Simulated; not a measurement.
# YAlPt: a trial structure relaxed, part 3 of 3

Aim: relax YAlPt from this start, structure listed in a database for this formula (Pnma, No. 62), and see where it ends.

DFT PBE, scalar-relativistic, plane waves, PAW. The steps go on from the part before.

### Step 4. Changed: dispersion d3bjatm, dr2_threshold 1.0e-08, chi_scale 0.3

Input file input.yaml:

```yaml
crystal:
  lattice:
    - [6.9413399024, 0.0, 0.0]
    - [0.0, 4.4306156137, 0.0]
    - [0.0, 0.0, 7.7472108424]
  atoms:
    - { symbol: "Y", position: [0.0253808576, 0.25, 0.6838875085] }
    - { symbol: "Y", position: [0.5253808576, 0.25, 0.8161124915] }
    - { symbol: "Y", position: [0.9746191424, 0.75, 0.3161124915] }
    - { symbol: "Y", position: [0.4746191424, 0.75, 0.1838875085] }
    - { symbol: Al, position: [0.1488763926, 0.25, 0.0664870418] }
    - { symbol: Al, position: [0.6488763926, 0.25, 0.4335129582] }
    - { symbol: Al, position: [0.8511236074, 0.75, 0.9335129582] }
    - { symbol: Al, position: [0.3511236074, 0.75, 0.5664870418] }
    - { symbol: Pt, position: [0.2755333367, 0.25, 0.3876956743] }
    - { symbol: Pt, position: [0.7755333367, 0.25, 0.1123043257] }
    - { symbol: Pt, position: [0.7244666633, 0.75, 0.6123043257] }
    - { symbol: Pt, position: [0.2244666633, 0.75, 0.8876956743] }
basis:
  ecutwfc: 420
kpoints:
  mp_grid: { grid: [6, 8, 6] }
hamiltonian:
  xc: pbe
  dispersion: d3bjatm
scf:
  occupations: { method: gaussian, width: 0.1 }
  convergence: { dr2_threshold: 1.0e-08 }
  initial_density: { chi_scale: 0.3 }
output:
  forces: true
  eigenvalues: true
  stress: true
```

On the command line:

```sh
dft run input.yaml --threads 1 --pin off --max-ram 2560MiB --backend cpu --events-out ev --progress --plain --runs-dir out
```

The log of the run, cut to the lines that bear on the results:

```text
Warning: output.stress: scf.convergence.dr2_threshold = 1e-8 eV is looser than the 1.2e-9 eV advised for a printed stress (1e-10 eV for each atom of the cell: 12). What an SCF threshold leaves in a stress goes as its square root, and in the free energy as the threshold itself, and one [...]
Warning: RAYON_NUM_THREADS=1 ignored (pool sized by the plan → 1); use --threads N
[...]
Pseudopotentials: kind: paw
Pseudopotential: Y, paw, valence charge 11, recommended cutoff 420 eV (normal), Y.paw
Pseudopotential: Al, paw, valence charge 3, recommended cutoff 420 eV (normal), Al.paw
[...]
  atom   2  Y      0.00194036     0.00000000     0.00287294
  atom   3  Y     -0.00194036     0.00000000     0.00287294
  atom   4  Y     -0.00194036     0.00000000    -0.00287294
  atom   5  Al     0.00296303     0.00000000     0.00224174
  atom   6  Al     0.00296303     0.00000000    -0.00224174
  atom   7  Al    -0.00296303     0.00000000    -0.00224174
  atom   8  Al    -0.00296303     0.00000000     0.00224174
[...]
--- Stress (GPa, compression-positive) ---
       -3.226616       0.000000       0.000000
        0.000000      -3.270968       0.000000
        0.000000       0.000000      -3.225063
  P = ⅓ Tr σ = -3.2409 GPa (-32.409 kbar)
--- Band table (eV; the first three rows and the last of 80) ---
[...]
```

It took 58 s on 1 thread of Intel Xeon 6975P-C (Granite Rapids), shared host; peak memory 1.2 GiB.

```
    run     ending                                     energy change  pressure (GPa)  gap (eV)  force (eV/Å)  cycles     time
 step 3  converged                                                 0             0.0      0.00          0.00       -  4.8 min
variant  converged  -423.5 meV/atom (offset of the dispersion model)            -3.2      0.00          0.01      10     58 s
```

Changing the dispersion term, convergence setting and start moves the energy by -423.5 meV/atom, and the pressure goes from 0.0 to -3.2 GPa. The dispersion term adds attraction between atoms and pulls the pressure down.

### Step 5. Results

What follows sums up all 3 parts. Changes of volume or cell count from the first structure of part 1.

Formation energies count from the elements, computed with the same settings in runs not shown here.

| quantity | value |
| --- | --- |
| cell | a = 6.941 Å, b = 4.431 Å, c = 7.747 Å, α = 90.00°, β = 90.00°, γ = 90.00° |
| space group | Pnma (No. 62) |
| volume | 19.86 Å³/atom |
| gap on the mesh | none (metal) |
| formation energy from the elements | -1.156 eV/atom |

**Reading.** The space group stayed Pnma, and from the first guess the volume went from 19.60 to 19.86 Å³/atom. With -1.16 eV/atom it lies under the elements, which doesn't yet make it stable against other compounds of them. The runs treat Pt without spin-orbit coupling.
